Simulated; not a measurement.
# The cobalt atom (quartet): density functionals in def2-TZVPD, part 2 of 2

Gaussian basis; def2-TZVPD, all electrons in the functionals, frozen cores in the correlation of double hybrids and RPA.

## 12. BHLYP (unrestricted)

File in.yaml:

```yaml
crystal:
  periodic: [false, false, false]
  atoms:
    - {symbol: Co, position_ang: [0.000000, 0.000000, 0.000000]}
basis:
  gaussian: {orbitals: def2-TZVPD}
magnetization: {spin_polarized: true, initial_magnetization: 3}
hamiltonian: {xc: {name: BHLYP}}
```

On the command line:

```bash
dft run in.yaml --threads 1 --pin off --events-out ev --progress --plain --max-ram 2393MiB
```

Output, cut to the lines that bear on the results:

```text
Functional definition: BHLYP
  name "BHLYP"
  cite "Becke, J. Chem. Phys. 98, 1372 (1993) doi:10.1063/1.464304"
  cite "Becke, Phys. Rev. A 38, 3098 (1988) doi:10.1103/PhysRevA.38.3098"
  cite "Lee, Yang & Parr, Phys. Rev. B 37, 785 (1988) doi:10.1103/PhysRevB.37.785"
[...]
315 factors; integrals over basis functions are off by at most 9.3e-5 eV
[...]
mean field -37625.16132214 eV, -1382.6991753382 hartree, gradient 4.1e-6 eV, S^2 3.755124; 12 other end points of the search recorded, 0 dependent functions left out
reference -37625.16141533 eV, -1382.6991787630 hartree; 15, 12 occupied and 33, 36 virtual orbitals, 315 factors
Total energy: -37625.16141533 eV, -1382.6991787630 hartree
```

Run time: 16 s. Hardware: 1 thread of Intel Xeon Platinum 8259CL at 2.50GHz, shared host.

From the report: ⟨S²⟩ of the determinant 3.755 (pure quartet: 3.75).

## 13. CAM-B3LYP (unrestricted)

Edit in.yaml of step 12 so:

```diff
@@ -7,2 +7,2 @@
 magnetization: {spin_polarized: true, initial_magnetization: 3}
-hamiltonian: {xc: {name: BHLYP}}
+hamiltonian: {xc: {name: CAM-B3LYP}}
```

Launched as before.

Output, cut to the lines that bear on the results:

```text
Functional definition: CAM-B3LYP
  name "CAM-B3LYP"
  cite "Yanai, Tew & Handy, Chem. Phys. Lett. 393, 51 (2004) doi:10.1016/j.cplett.2004.06.011"
  cite "Iikura, Tsuneda, Yanai & Hirao, J. Chem. Phys. 115, 3540 (2001) doi:10.1063/1.1383587"
  cite "Becke, Phys. Rev. A 38, 3098 (1988) doi:10.1103/PhysRevA.38.3098"
  cite "Lee, Yang & Parr, Phys. Rev. B 37, 785 (1988) doi:10.1103/PhysRevB.37.785"
  cite "Vosko, Wilk & Nusair, Can. J. Phys. 58, 1200 (1980) doi:10.1139/p80-159"
[...]
  # Exact exchange under (alpha + beta erf(omega r))/r, Becke's under what is left of 1/r.
[...]
315 factors; integrals over basis functions are off by at most 9.3e-5 eV
74 factors; integrals over basis functions are off by at most 2.6e-4 eV
[...]
mean field -37628.00327003 eV, -1382.8036149969 hartree, gradient 4.2e-6 eV, S^2 3.751880; 4 other end points of the search recorded, 0 dependent functions left out
reference -37628.00334304 eV, -1382.8036176801 hartree; 15, 12 occupied and 33, 36 virtual orbitals, 315 factors
Total energy: -37628.00334304 eV, -1382.8036176801 hartree
```

It took 8 s on 1 thread of Intel Xeon Platinum 8259CL at 2.50GHz, shared host.

From the report: ⟨S²⟩ of the determinant 3.752 (pure quartet: 3.75).

## 14. wB97X-V (unrestricted)

Edit in.yaml of step 13 so:

```diff
@@ -7,2 +7,2 @@
 magnetization: {spin_polarized: true, initial_magnetization: 3}
-hamiltonian: {xc: {name: CAM-B3LYP}}
+hamiltonian: {xc: {name: wB97X-V}}
```

The command is unchanged.

Output, cut to the lines that bear on the results:

```text
Functional definition: wB97X-V
  name "wB97X-V"
  cite "Mardirossian & Head-Gordon, Phys. Chem. Chem. Phys. 16, 9904 (2014) doi:10.1039/C3CP54374A"
  cite "Becke, J. Chem. Phys. 107, 8554 (1997) doi:10.1063/1.475007"
  cite "Vydrov & Van Voorhis, J. Chem. Phys. 133, 244103 (2010) doi:10.1063/1.3521275"
[...]
      + integral(e_c_pw_opposite_spin*poly(b97_u_opposite, cos0, cos1)) + vv10(b, c)
315 factors; integrals over basis functions are off by at most 9.3e-5 eV
72 factors; integrals over basis functions are off by at most 1.2e-4 eV
[...]
mean field -37621.34980758 eV, -1382.5591047617 hartree, gradient 3.2e-6 eV, S^2 3.751990; 6 other end points of the search recorded, 0 dependent functions left out
reference -37621.34980949 eV, -1382.5591048321 hartree; 15, 12 occupied and 33, 36 virtual orbitals, 315 factors
Total energy: -37621.34980949 eV, -1382.5591048321 hartree
```

Wall time 20 s (1 thread of Intel Xeon Platinum 8259CL at 2.50GHz, shared host).

From the report: ⟨S²⟩ of the determinant 3.752 (pure quartet: 3.75).

## 15. wB97M-V (unrestricted)

Edit in.yaml of step 14 so:

```diff
@@ -7,2 +7,3 @@
 magnetization: {spin_polarized: true, initial_magnetization: 3}
-hamiltonian: {xc: {name: wB97X-V}}
+hamiltonian: {xc: {name: wB97M-V}}
+output: {orbitals: {seedname: orbitals}}
```

Launched as before.

Output, cut to the lines that bear on the results:

```text
Functional definition: wB97M-V
  name "wB97M-V"
  cite "Mardirossian & Head-Gordon, J. Chem. Phys. 144, 214110 (2016) doi:10.1063/1.4952647"
  cite "Becke, J. Chem. Phys. 107, 8554 (1997) doi:10.1063/1.475007"
  cite "Vydrov & Van Voorhis, J. Chem. Phys. 133, 244103 (2010) doi:10.1063/1.3521275"
  # Of w^i u^j: cxij and so on, Table III.
[...]
  gx(w, u) = 1 - cx + cx01*u + cx10*w
  gss(w, u) = css00 + css04*u^4 + css10*w + css20*w^2 + css43*w^4*u^3
  gos(w, u) = cos00 + cos10*w + (cos20 + cos21*u)*w^2 + (cos60 + cos61*u)*w^6
[...]
      + integral(e_c_pw_mod_opposite_spin*gos(b97_w_opposite, b97_u_opposite)) + vv10(b, c)
315 factors; integrals over basis functions are off by at most 9.3e-5 eV
72 factors; integrals over basis functions are off by at most 1.2e-4 eV
[...]
mean field -37623.67091361 eV, -1382.6444038350 hartree, gradient 1.4e-6 eV, S^2 3.754314; 11 other end points of the search recorded, 0 dependent functions left out
reference -37623.67094254 eV, -1382.6444048984 hartree; 15, 12 occupied and 33, 36 virtual orbitals, 315 factors
Total energy: -37623.67094254 eV, -1382.6444048984 hartree
```

Wall time 41 s (1 thread of Intel Xeon Platinum 8259CL at 2.50GHz, shared host).

From the report: ⟨S²⟩ of the determinant 3.754 (pure quartet: 3.75).

## 16. HSE06 (unrestricted)

Edit in.yaml of step 15 so:

```diff
@@ -7,3 +7,2 @@
 magnetization: {spin_polarized: true, initial_magnetization: 3}
-hamiltonian: {xc: {name: wB97M-V}}
-output: {orbitals: {seedname: orbitals}}
+hamiltonian: {xc: {name: HSE06}}
```

Launched as before.

Output, cut to the lines that bear on the results:

```text
Functional definition: HSE06
  name "HSE06"
  cite "Heyd, Scuseria & Ernzerhof, J. Chem. Phys. 118, 8207 (2003) doi:10.1063/1.1564060"
  cite "Krukau, Vydrov, Izmaylov & Scuseria, J. Chem. Phys. 125, 224106 (2006) doi:10.1063/1.2404663"
  cite "Heyd & Scuseria, J. Chem. Phys. 120, 7274 (2004) doi:10.1063/1.1668634"
  cite "Ernzerhof & Perdew, J. Chem. Phys. 109, 3313 (1998) doi:10.1063/1.476928"
  cite "Perdew, Burke & Ernzerhof, Phys. Rev. Lett. 77, 3865 (1996) doi:10.1103/PhysRevLett.77.3865"
  parent pbe
[...]
  # The whole range is PBE's own exchange, as in plane waves. The composition of these papers is wPBEh.
[...]
315 factors; integrals over basis functions are off by at most 9.3e-5 eV
32 factors; integrals over basis functions are off by at most 3.8e-5 eV
[...]
mean field -37619.34832978 eV, -1382.4855518093 hartree, gradient 7.3e-6 eV, S^2 3.750573; 5 other end points of the search recorded, 0 dependent functions left out
reference -37619.34836181 eV, -1382.4855529862 hartree; 15, 12 occupied and 33, 36 virtual orbitals, 315 factors
Total energy: -37619.34836181 eV, -1382.4855529862 hartree
```

Wall time 7 s (1 thread of Intel Xeon Platinum 8259CL at 2.50GHz, shared host).

From the report: ⟨S²⟩ of the determinant 3.751 (pure quartet: 3.75).

## 17. B2PLYP (unrestricted)

Edit in.yaml of step 16 so:

```diff
@@ -7,2 +7,3 @@
 magnetization: {spin_polarized: true, initial_magnetization: 3}
-hamiltonian: {xc: {name: HSE06}}
+hamiltonian: {xc: {name: B2PLYP}}
+correlation: {electrons: outside_noble_gas}
```

The command is unchanged.

Output, cut to the lines that bear on the results:

```text
Functional definition: B2PLYP
  name "B2PLYP"
  cite "Grimme, J. Chem. Phys. 124, 034108 (2006) doi:10.1063/1.2148954"
  cite "Becke, Phys. Rev. A 38, 3098 (1988) doi:10.1103/PhysRevA.38.3098"
  cite "Lee, Yang & Parr, Phys. Rev. B 37, 785 (1988) doi:10.1103/PhysRevB.37.785"
[...]
315 factors; integrals over basis functions are off by at most 9.3e-5 eV
[...]
mean field -37616.00538833 eV, -1382.3627009770 hartree, gradient 9.3e-6 eV, S^2 3.755949; 14 other end points of the search recorded, 0 dependent functions left out
9 core orbitals not correlated: weight in the atoms' cores, before any rotation towards them, 1.000 or more for the frozen orbitals, at most 0.000 for the correlated occupied ones
reference -37616.00547496 eV, -1382.3627041604 hartree; 6, 3 occupied and 33, 36 virtual orbitals, 315 factors
second order -6.53202186 eV of doubles, -0.00000000 eV of singles
Total energy: -37617.76912086 eV, -1382.4275169518 hartree
```

Run time: 19 s. Hardware: 1 thread of Intel Xeon Platinum 8259CL at 2.50GHz, shared host.

From the report: ⟨S²⟩ of the determinant 3.756 (pure quartet: 3.75).

## 18. PBE-QIDH (unrestricted)

Edit in.yaml of step 17 so:

```diff
@@ -7,3 +7,3 @@
 magnetization: {spin_polarized: true, initial_magnetization: 3}
-hamiltonian: {xc: {name: B2PLYP}}
+hamiltonian: {xc: {name: PBE-QIDH}}
 correlation: {electrons: outside_noble_gas}
```

The command is unchanged.

Output, cut to the lines that bear on the results:

```text
Functional definition: PBE-QIDH
  name "PBE-QIDH"
  cite "Brémond, Sancho-García, Pérez-Jiménez & Adamo, J. Chem. Phys. 141, 031101 (2014) doi:10.1063/1.4890314"
  cite "Perdew, Burke & Ernzerhof, Phys. Rev. Lett. 77, 3865 (1996) doi:10.1103/PhysRevLett.77.3865"
[...]
315 factors; integrals over basis functions are off by at most 9.3e-5 eV
[...]
mean field -37610.05303695 eV, -1382.1439560982 hartree, gradient 1.4e-6 eV, S^2 3.757152; 12 other end points of the search recorded, 0 dependent functions left out
9 core orbitals not correlated: weight in the atoms' cores, before any rotation towards them, 1.000 or more for the frozen orbitals, at most 0.000 for the correlated occupied ones
reference -37610.05304383 eV, -1382.1439563514 hartree; 6, 3 occupied and 33, 36 virtual orbitals, 315 factors
second order -6.04437457 eV of doubles, -0.00000000 eV of singles
Total energy: -37612.06783536 eV, -1382.2179985741 hartree
```

Run time: 15 s. Hardware: 1 thread of Intel Xeon Platinum 8259CL at 2.50GHz, shared host.

From the report: ⟨S²⟩ of the determinant 3.757 (pure quartet: 3.75).

## 19. RPA-PBE

File in.yaml:

```yaml
crystal:
  periodic: [false, false, false]
  atoms:
    - {symbol: Co, position_ang: [0.000000, 0.000000, 0.000000]}
basis:
  gaussian: {orbitals: def2-TZVPD}
magnetization: {spin_polarized: true, initial_magnetization: 3}
hamiltonian: {xc: {name: PBE}}
correlation: {method: rpa, electrons: outside_noble_gas}
```

The command is unchanged.

Output, cut to the lines that bear on the results:

```text
Functional definition: PBE
  name "PBE"
  cite "Perdew, Burke & Ernzerhof, Phys. Rev. Lett. 77, 3865 (1996) doi:10.1103/PhysRevLett.77.3865"
  parent pbe
[...]
315 factors; integrals over basis functions are off by at most 9.3e-5 eV
[...]
mean field -37619.31379428 eV, -1382.4842826532 hartree, gradient 8.5e-6 eV, S^2 3.751171; 16 other end points of the search recorded, 0 dependent functions left out
9 core orbitals not correlated: weight in the atoms' cores, before any rotation towards them, 1.000 or more for the frozen orbitals, at most 0.000 for the correlated occupied ones
reference -37587.03940029 eV, -1381.2982205505 hartree; 6, 3 occupied and 33, 36 virtual orbitals, 315 factors
Total energy: -37597.64604573 eV, -1381.6880075808 hartree
```

Run time: 43 s. Hardware: 1 thread of Intel Xeon Platinum 8259CL at 2.50GHz, shared host.

From the report: ⟨S²⟩ of the determinant 3.751 (pure quartet: 3.75).

## 20. Side by side

```tsv
functional	energy (eV)	⟨S²⟩	time
SPW92	-37555.6206	3.752	17 s
PBE	-37619.3138	3.751	34 s
BLYP	-37628.1043	3.753	45 s
revPBE	-37623.2731	3.752	55 s
r2SCAN	-37625.2866	3.751	1.9 min
B97M-V	-37617.6897	3.752	3.6 min
PBE0	-37619.4911	3.751	7 s
B3LYP	-37626.9928	3.751	9.5 s
r2SCANh	-37624.8339	3.751	55 s
r2SCAN0	-37624.1904	3.751	11 s
BHLYP	-37625.1614	3.755	16 s
CAM-B3LYP	-37628.0033	3.752	8 s
wB97X-V	-37621.3498	3.752	20 s
wB97M-V	-37623.6709	3.754	41 s
HSE06	-37619.3484	3.751	7 s
B2PLYP	-37617.7691	3.756	19 s
PBE-QIDH	-37612.0678	3.757	15 s
RPA-PBE	-37597.6460	3.751	43 s
```

Orbital levels of the runs that wrote orbitals: PBE HOMO -3.88, LUMO -3.62 eV; PBE0 HOMO -5.21, LUMO -2.32 eV; wB97M-V HOMO -7.77, LUMO -0.17 eV.

## 21. Outcome

This closing draws on all 2 parts.

| quantity | value |
| --- | --- |
| spread of total energies | 72.5 eV |
| quickest, slowest | PBE0 7 s, B97M-V 3.6 min |

**Reading.** Total energies of different functionals can't be ranked; only differences within one functional count. These atomic energies are the zero for atomisation energies at the same level.
